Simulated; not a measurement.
# SiC: random displacements

The task, for SiC: compute energies and forces of randomly disturbed cells.

The COD entry's cell or inner coordinates are ideal or old and differ from later refinements, so a difference from it is no clean test against experiment.

Computed with an electronic-structure code (DFT r2SCAN, scalar-relativistic, plane waves, PAW, unless a step's input says otherwise).

2 further runs of the same task are left out: 2 set aside as unsound or not needed.

## Step 1: The starting structure

It takes space group F-43m (No. 216, cubic). The conventional cell has a = 4.356 Å, b = 4.356 Å, c = 4.356 Å, α = 90.00°, β = 90.00°, γ = 90.00°. Si (site symmetry -43m) has 4 C at 1.89 Å as nearest neighbours. Around C (site symmetry -43m) lie 4 Si at 1.89 Å.

Coordinates:

```
CELL_PARAMETERS angstrom
4.35629 0.00000 0.00000
0.00000 -4.35629 0.00000
0.00000 0.00000 -4.35629
ATOMIC_POSITIONS crystal
Si 0.00000 0.00000 0.00000
Si 0.50000 0.50000 0.00000
Si 0.50000 0.00000 0.50000
Si 0.00000 0.50000 0.50000
C 0.75000 0.75000 0.75000
C 0.25000 0.25000 0.75000
C 0.25000 0.75000 0.25000
C 0.75000 0.25000 0.25000
```

It is built from the cell relaxed beforehand with the same method (10.33 Å³/atom).

## Step 2: The reference cell

The cell is repeated 4 times, 8 atoms in all. Reference values: F = -3565.3361 eV; pressure 0.01 GPa; largest force 0.000 eV/Å; gap on the mesh 1.71 eV. It was computed beforehand with the settings of the runs below.

## Step 3: Setting up random displacements

All atoms are moved at random with no net shift, in some cells together with a random strain.

## Step 4: rms move = 0.461 Å

Contents of input.yaml:

```yaml
crystal:
  lattice:
    - [4.4116598376, 0.0307428184, -0.1357965994]
    - [-0.0307428184, -4.3705364103, 0.0921934943]
    - [0.1357965994, 0.0921934943, -4.3104384595]
  atoms:
    - { symbol: Si, position: [-0.0324614105, -0.1336801443, -0.0896348898] }
    - { symbol: Si, position: [0.5443382904, 0.5982357662, -0.0270092666] }
    - { symbol: Si, position: [0.5149308042, -0.0466430151, 0.5009806154] }
    - { symbol: Si, position: [0.0375337785, 0.4261718941, 0.4437354746] }
    - { symbol: C, position: [0.7015108626, 0.7487431644, 0.8121163669] }
    - { symbol: C, position: [0.2677288972, 0.2761080907, 0.7663832254] }
    - { symbol: C, position: [0.3176182322, 0.788119773, 0.3198645226] }
    - { symbol: C, position: [0.6488005454, 0.3429444711, 0.2735639515] }
basis:
  ecutwfc: 500
kpoints:
  mp_grid: { grid: [6, 6, 6] }
hamiltonian:
  xc: r2scan
scf:
  occupations: { method: gaussian, width: 0.05 }
output:
  forces: true
  stress: true
  eigenvalues: true
```

On the command line:

```sh
$ dft run input.yaml --threads 1 --pin off --max-ram 2560MiB --backend cpu --events-out ev --progress --plain --runs-dir out
```

The log of the run, shortened:

```text
Warning: RAYON_NUM_THREADS=1 ignored (pool sized by the plan → 1); use --threads N
[...]
Pseudopotentials: kind: paw
Pseudopotential: Si, paw, valence charge 4, recommended cutoff 500 eV (meta_gga), Si.paw
Pseudopotential: C, paw, valence charge 4, recommended cutoff 500 eV (meta_gga), C.paw
Functional definition: r2SCAN
[...]
Crystal: 8 atoms, lattice volume = 82.990 Å³
Basis set: ecut = 500 eV, 2089 PW (Γ), exchange–correlation on 144×128×128 points (64 copies of the dense FFT grid, shifted against one another)
Bands: 24, of which v1, the nominal top of the filled ones, is band 16 counted from 1 (15 counted from 0)
Symmetry: 1 space group operations
Space group: P1 (ITA 1), of the structure as read, at distance tolerance 4.4e-5 Å
k-points: 112 of 216 (time reversal used)
[...]
SCF iter   1: F=—  HF=-3532.902361 eV  |F-HF|=—  |Δ(HF+E_count)|=         —  Δρ=1.72e-2  dr2=3.87e-1  dr2_τ=1.65e0  ethr=1.77e-3  ⟨swp⟩=6.6  Hψ=15948  notcnv=0  defer=23
[...]
SCF iter   8: F=-3532.945724 eV  HF=-3532.945724 eV  |F-HF|=9.69e-11  |Δ(HF+E_count)|=   1.04e-7  Δρ=7.41e-6  dr2=6.05e-8  dr2_τ=3.17e-9  ethr=3.13e-10  ⟨swp⟩=11.0  Hψ=14769  notcnv=0
[...]
SCF converged after 8 iterations
Free energy (F): -3532.945724 eV
[...]
E sigma→0 (E₀):  -3532.944562 eV
Entropy (-TS):   -0.002325 eV (-0.291 meV/atom)
Fermi energy:    10.702427 eV
[...]
--- Forces (eV/Å), atoms counted from 1 ---
  atom   1  Si    25.75280353   -13.81854576   -10.25798059
  atom   2  Si   -42.24039399    42.16264771   -41.15628195
  atom   3  Si    13.67356700   -17.13251624   -13.36661006
  atom   4  Si     0.97422835    -0.43750557     0.56262118
  atom   5  C     18.23859873   -30.34212685    49.55606019
  atom   6  C     -2.00190609     1.57414077     0.60432234
  atom   7  C    -19.24113413    14.84864092    15.67884054
  atom   8  C      4.84418624     3.14518443    -1.62092113
[...]
--- Stress (GPa, compression-positive) ---
      119.987476     -84.818418      16.856194
      -84.818399      66.930334     -20.818422
       16.856177     -20.818423      86.426806
  P = ⅓ Tr σ = 91.1149 GPa (911.149 kbar)
--- Band table (eV; the first three rows and the last of 112) ---
  k-point 0: bands = ["-8.0707", "-4.1703", "-1.7060", "-1.1633", "0.5397", "0.6692", "1.6765", "3.6253", "4.6959", "5.4181", "6.1578", "6.2993", "7.7564", "7.9202", "8.9044", "9.6301", "10.1996", "11.0903", "11.7692", "12.2026", "13.2896", "13.3784", "14.1333", "16.6283"]
[...]
```

Run time: 54 s. Hardware: 1 thread of Intel Xeon Platinum 8259CL at 2.50GHz (Skylake/Cascade Lake), shared host; peak memory 0.64 GiB.

## Step 5: Point rms move = 0.094 Å

Contents of input.yaml:

```yaml
crystal:
  lattice:
    - [4.0328214333, -0.010160355, -0.0391651071]
    - [0.010160355, -4.3994961795, -0.0941540361]
    - [0.0391651071, -0.0941540361, -4.2677195583]
  atoms:
    - { symbol: Si, position: [-0.0095061938, -0.0064380692, -0.0054624754] }
    - { symbol: Si, position: [0.5191431948, 0.4846484395, 0.0260320423] }
    - { symbol: Si, position: [0.504559339, -0.0127790322, 0.5067259219] }
    - { symbol: Si, position: [0.0006938024, 0.5325724669, 0.506093859] }
    - { symbol: C, position: [0.7464450648, 0.7569666871, 0.7571984407] }
    - { symbol: C, position: [0.2539879732, 0.2426233045, 0.7311526117] }
    - { symbol: C, position: [0.2465486471, 0.7521985056, 0.2395554138] }
    - { symbol: C, position: [0.7381281725, 0.2502076978, 0.2387041859] }
basis:
  ecutwfc: 500
kpoints:
  mp_grid: { grid: [6, 6, 6] }
hamiltonian:
  xc: r2scan
scf:
  occupations: { method: gaussian, width: 0.05 }
output:
  forces: true
  stress: true
  eigenvalues: true
  write_density: true
  write_potential: true
  elf: true
  volumetric_format: npy
```

On the command line:

```sh
$ dft run input.yaml --threads 1 --pin off --max-ram 2560MiB --backend cpu --events-out ev --progress --plain --runs-dir out
```

The log of the run:

```text
Warning: RAYON_NUM_THREADS=1 ignored (pool sized by the plan → 1); use --threads N
Engine: dft, x86_64-unknown-linux-gnu
[... 4 set-up lines as earlier in the session ...]
  parameter k0 = 0.174
  parameter k1 = 0.065
  parameter a1 = 4.9479
  exchange = r2scan_x(k0 = k0, k1 = k1, a1 = a1)
  correlation = r2scan_c
Crystal: 8 atoms, lattice volume = 75.677 Å³
Basis set: ecut = 500 eV, 1925 PW (Γ), exchange–correlation on 120×144×128 points (64 copies of the dense FFT grid, shifted against one another)
Bands: 24, of which v1, the nominal top of the filled ones, is band 16 counted from 1 (15 counted from 0)
[... 1 set-up line as earlier in the session ...]
Space group: P1 (ITA 1), of the structure as read, at distance tolerance 4.2e-5 Å
k-points: 112 of 216 (time reversal used)
Non-local potential: Si, projectors of the file, l = 0: 2, l = 1: 2, l = 2: 2
Non-local potential: C, projectors of the file, l = 0: 2, l = 1: 2, l = 2: 1
PAW form: soft (Blöchl's): semilocal exchange-correlation on the pseudo side does not see the compensation charge
PAW frozen core: Si, regenerated for the run's functional (the file was generated under x = pbe(κ = 0.804, μ = 0.2195149727645171), c = pbe(β = 0.06672455060314922))
PAW frozen core: C, regenerated for the run's functional (the file was generated under x = pbe(κ = 0.804, μ = 0.2195149727645171), c = pbe(β = 0.06672455060314922))
PAW one-centre angular grid: Si, 302 points (default); XC on 160 Gauss nodes
PAW one-centre angular grid: C, 302 points (default); XC on 239 of its mesh's 2573 points in the sphere
Initial density: superposition of atomic densities (neutral atoms: chi_scale 0, normalization atom), corrected by the library's trained network
Initial wavefunctions: pseudopotential atomic-orbital guess
Functional: x = r2scan, c = r2scan; τ floored in thin density (d = 2e-4 eV/Å³)
SCF iter   1: F=—  HF=-3562.908301 eV  |F-HF|=—  |Δ(HF+E_count)|=         —  Δρ=7.34e-3  dr2=4.18e-2  dr2_τ=1.05e0  ethr=1.77e-3  ⟨swp⟩=6.9  Hψ=15757  notcnv=0  defer=25
preconditioner: auto → Resta (q_TF=auto, 2.364 Å⁻¹)  ε∞=4.3  [insulator: Δε(μ)=0.486 eV  Ē_g=13.326 eV  σ=0.050 eV  W_gap=1.00  n_scr=18 (ndim 8)  ℏωp=24.1 eV  f_vac=0.000  D(μ)=0.00/eV (n_scr^D=0)  ε∞_Penn≈4.3]
SCF iter   2: F=—  HF=-3563.113294 eV  |F-HF|=—  |Δ(HF+E_count)|=   2.05e-1  Δρ=5.48e-3  dr2=1.85e-2  dr2_τ=2.82e-4  ethr=1.31e-4  ⟨swp⟩=2.0  Hψ=5936  notcnv=0  defer=343
SCF iter   3: F=—  HF=-3563.111750 eV  |F-HF|=—  |Δ(HF+E_count)|=   1.54e-3  Δρ=1.53e-3  dr2=1.79e-3  dr2_τ=1.45e-4  ethr=5.78e-5  ⟨swp⟩=2.0  Hψ=4626  notcnv=0  defer=343
SCF iter   4: F=—  HF=-3563.111696 eV  |F-HF|=—  |Δ(HF+E_count)|=   5.42e-5  Δρ=2.62e-4  dr2=3.65e-5  dr2_τ=8.38e-6  ethr=5.61e-6  ⟨swp⟩=2.0  Hψ=4071  notcnv=0  defer=343
SCF iter   5: F=—  HF=-3563.111705 eV  |F-HF|=—  |Δ(HF+E_count)|=   9.51e-6  Δρ=7.67e-5  dr2=3.90e-6  dr2_τ=2.82e-7  ethr=1.14e-7  ⟨swp⟩=2.7  Hψ=3982  notcnv=0  defer=343
SCF iter   6: F=—  HF=-3563.111707 eV  |F-HF|=—  |Δ(HF+E_count)|=   2.06e-6  Δρ=2.75e-5  dr2=4.37e-7  dr2_τ=2.01e-8  ethr=1.22e-8  ⟨swp⟩=2.5  Hψ=3918  notcnv=0  defer=343
SCF iter   7: F=-3563.111708 eV  HF=-3563.111708 eV  |F-HF|=8.47e-10  |Δ(HF+E_count)|=   1.14e-7  Δρ=2.42e-6  dr2=4.25e-9  dr2_τ=4.09e-10  ethr=3.13e-10  ⟨swp⟩=15.0  Hψ=21014  notcnv=0
SCF 1 converged in 7 iterations: F = -3563.111708 eV  dr2 = 4.25e-9
SCF converged after 7 iterations
Free energy (F): -3563.111708 eV
Harris-Foulkes:  -3563.111708 eV  (|F-HF|=8.47e-10)
Internal energy: -3563.111708 eV  (E = F + TS)
E sigma→0 (E₀):  -3563.111708 eV
Fermi energy:    11.207829 eV
--- Per-component energies (eV) ---
  E_band       = 130.942095
  E_kinetic    = 566.426296
  E_local      = -400.276522  (includes V_loc(G=0)·N_el)
  E_nonlocal   = 207.984524
  E_hartree    = 128.589886
  E_xc         = -412.584614
  E_vxc        = -484.415434  (∫ρ·V_xc dr)
  E_paw        = -2483.091953  (= ΣΔE_a)
  E_vpaw       = -38.647031  (= ΣTr[D̂ρ^β])
  E_aug_tail   = 0.000037  (compensation charges beyond the density's cutoff)
  E_vtau       = 22.690902  (kinetic-family band-sum trace: ∫τ·v_τ [+ j·A + Jᵃ·Aᵃ] dr)
  E_ewald      = -1169.754534
  E_core_change = -0.404827  (= ΣΔE_core)
  E_smearing   = -0.000000  (= −TS)
  E_closure    = -0.000000  (closes the sum)
  Σ components = -3563.111708   (vs F -3563.111708, Δ=0.00e0)
--- Forces (eV/Å), atoms counted from 1 ---
  atom   1  Si     1.09700557    -2.20378586     0.19849652
  atom   2  Si    -4.92925705    -2.85965795     5.02762597
  atom   3  Si    -1.55174739    -1.91259755     1.81107134
  atom   4  Si    -0.02469151     4.08495252     0.14042620
  atom   5  C      0.27430511     1.55578448    -0.62435655
  atom   6  C     -0.51596146    -1.47684379    -1.80270296
  atom   7  C      1.47646069    -0.15485215    -0.57279169
  atom   8  C      4.17390206     2.96700314    -4.17774392
  max |Σ_I F_I| component: 2.49e-5 eV/Å
--- Stress (GPa, compression-positive) ---
       39.525103       9.275029       1.307092
        9.275039      17.953181     -17.900889
        1.307090     -17.900879      28.589105
  P = ⅓ Tr σ = 28.6891 GPa (286.891 kbar)
--- Band table (eV; the first three rows and the last of 112) ---
  k-point 0: bands = ["-6.4760", "-1.4680", "-1.0212", "-0.3293", "1.6516", "2.0250", "2.8270", "6.1603", "6.6983", "6.9598", "7.2241", "7.4448", "7.6178", "10.1080", "10.5842", "10.9632", "11.4525", "12.3936", "12.8042", "14.8005", "15.8301", "16.3183", "17.6056", "18.8458"]
  k-point 1: bands = ["-6.2791", "-2.0829", "-1.1548", "-0.4066", "1.8056", "2.9057", "3.1811", "5.7745", "6.2086", "6.7471", "7.0689", "7.1959", "7.5593", "9.8003", "10.0559", "10.6024", "12.0937", "13.0441", "13.5583", "15.6315", "16.0771", "17.1742", "18.0249", "18.6893"]
  k-point 2: bands = ["-5.6946", "-3.4771", "-0.9808", "-0.4415", "2.3193", "3.2511", "4.7906", "5.1043", "5.6155", "5.8934", "6.1459", "7.5827", "8.0136", "8.7566", "9.1056", "9.7305", "13.4645", "14.6582", "15.3120", "16.6887", "17.1325", "17.8027", "18.8164", "19.3985"]
  k-point 111: bands = ["-3.0817", "-2.6442", "-2.4814", "-1.7130", "0.6346", "1.1145", "1.4065", "1.6889", "8.3032", "8.6369", "9.0071", "9.1262", "9.4631", "9.6919", "10.2911", "10.5517", "16.0001", "16.3859", "16.9121", "17.1868", "17.3321", "18.0378", "18.5713", "18.8654"]
```

Wall time 66 s (1 thread of Intel Xeon Platinum 8259CL at 2.50GHz (Skylake/Cascade Lake), shared host); peak memory 0.61 GiB.

Density in a lattice plane of the grid's cell (edges 4.03 and 4.27 Å, at 0.243 of the third edge), which holds C.

Values in e/Å³, 12 rows by 12 columns:
```
0.32 0.49 0.69 0.77 0.67 0.47 0.31 0.22 0.20 0.20 0.21 0.23
0.39 0.80 1.33 1.52 1.30 0.77 0.38 0.19 0.12 0.10 0.12 0.20
0.42 0.99 1.66 1.76 1.72 1.02 0.45 0.19 0.10 0.07 0.10 0.19
0.38 0.86 1.49 1.76 1.68 0.99 0.44 0.20 0.11 0.08 0.10 0.18
0.29 0.53 0.88 1.12 1.02 0.66 0.37 0.22 0.16 0.15 0.15 0.18
0.22 0.28 0.37 0.44 0.43 0.36 0.30 0.30 0.33 0.32 0.28 0.23
0.23 0.17 0.16 0.18 0.20 0.23 0.34 0.55 0.78 0.81 0.62 0.38
0.28 0.14 0.09 0.09 0.12 0.22 0.46 0.95 1.51 1.58 1.21 0.64
0.34 0.15 0.08 0.07 0.10 0.23 0.56 1.24 1.91 1.82 1.59 0.85
0.35 0.16 0.10 0.09 0.12 0.23 0.53 1.12 1.78 1.82 1.50 0.82
0.31 0.19 0.16 0.15 0.17 0.23 0.40 0.69 1.05 1.15 0.92 0.57
0.28 0.28 0.31 0.33 0.32 0.29 0.30 0.36 0.45 0.48 0.43 0.35
```
Columns run along the first of these edges and rows up along the second, over one cell in 12 and 12 even steps from the bottom left corner. Atoms in the plane (fractional): C at (0.25, 0.73), C at (0.74, 0.24).

ELF in the same plane.

Values, 12 rows by 12 columns:
```
0.46 0.71 0.78 0.78 0.78 0.71 0.46 0.25 0.27 0.33 0.30 0.27
0.66 0.80 0.72 0.55 0.70 0.79 0.64 0.30 0.10 0.08 0.12 0.31
0.69 0.77 0.45 0.07 0.40 0.77 0.71 0.37 0.08 0.04 0.09 0.35
0.65 0.77 0.57 0.30 0.60 0.81 0.70 0.34 0.09 0.06 0.09 0.30
0.47 0.71 0.77 0.76 0.81 0.78 0.54 0.25 0.19 0.20 0.18 0.22
0.25 0.45 0.63 0.70 0.69 0.50 0.30 0.38 0.57 0.60 0.52 0.33
0.32 0.18 0.24 0.30 0.26 0.23 0.43 0.70 0.78 0.77 0.76 0.62
0.53 0.18 0.07 0.07 0.10 0.31 0.66 0.79 0.66 0.50 0.69 0.75
0.65 0.25 0.05 0.04 0.10 0.44 0.75 0.78 0.34 0.06 0.48 0.77
0.66 0.26 0.08 0.06 0.12 0.40 0.74 0.81 0.60 0.36 0.66 0.80
0.50 0.23 0.21 0.23 0.23 0.28 0.55 0.77 0.80 0.78 0.81 0.76
0.31 0.41 0.57 0.61 0.59 0.42 0.32 0.48 0.67 0.71 0.68 0.51
```
Columns run along the first of these edges and rows up along the second, over one cell in 12 and 12 even steps from the bottom left corner. Atoms in the plane (fractional): C at (0.25, 0.73), C at (0.74, 0.24).

Both are smooth fields of the valence electrons: close to the nuclei they are not physical.

Maxima of ELF outside the ion cores: 0.93 on the C–Si line, 0.8 Å from C.

## Step 6: All points together

The scan, with free energies counted from the undisturbed cell:

```
rms move (Å)  ΔE (meV/atom)  largest force (eV/Å)  shortest distance (Å)  pressure (GPa)  gap on the mesh (eV)
       0.000            0.0                  0.00                   1.89             0.0                  1.71
       0.094          278.0                  7.60                   1.61            28.7                  0.49
       0.461         4048.8                 72.50                   1.17            91.1                  0.00
```

Where the gap reads zero, the mesh chosen for the insulator is on the coarse side.

## Step 7: Summary of results

| quantity | value |
| --- | --- |
| costliest cell | 4048.8 meV/atom at an rms move of 0.461 Å |

The cost runs from 278.0 to 4048.8 meV/atom. Energy over the square of the rms move lies between 19.1 and 31.7 eV/Å² per atom; a harmonic solid under isotropic random moves would keep it roughly constant, while strain and close contacts change it. The gap on the mesh, 1.71 eV at the start, reads zero at rms move = 0.461. Where forces pass 15 eV/Å atoms stand far too close, the PAW spheres overlap strongly and those numbers are rough.
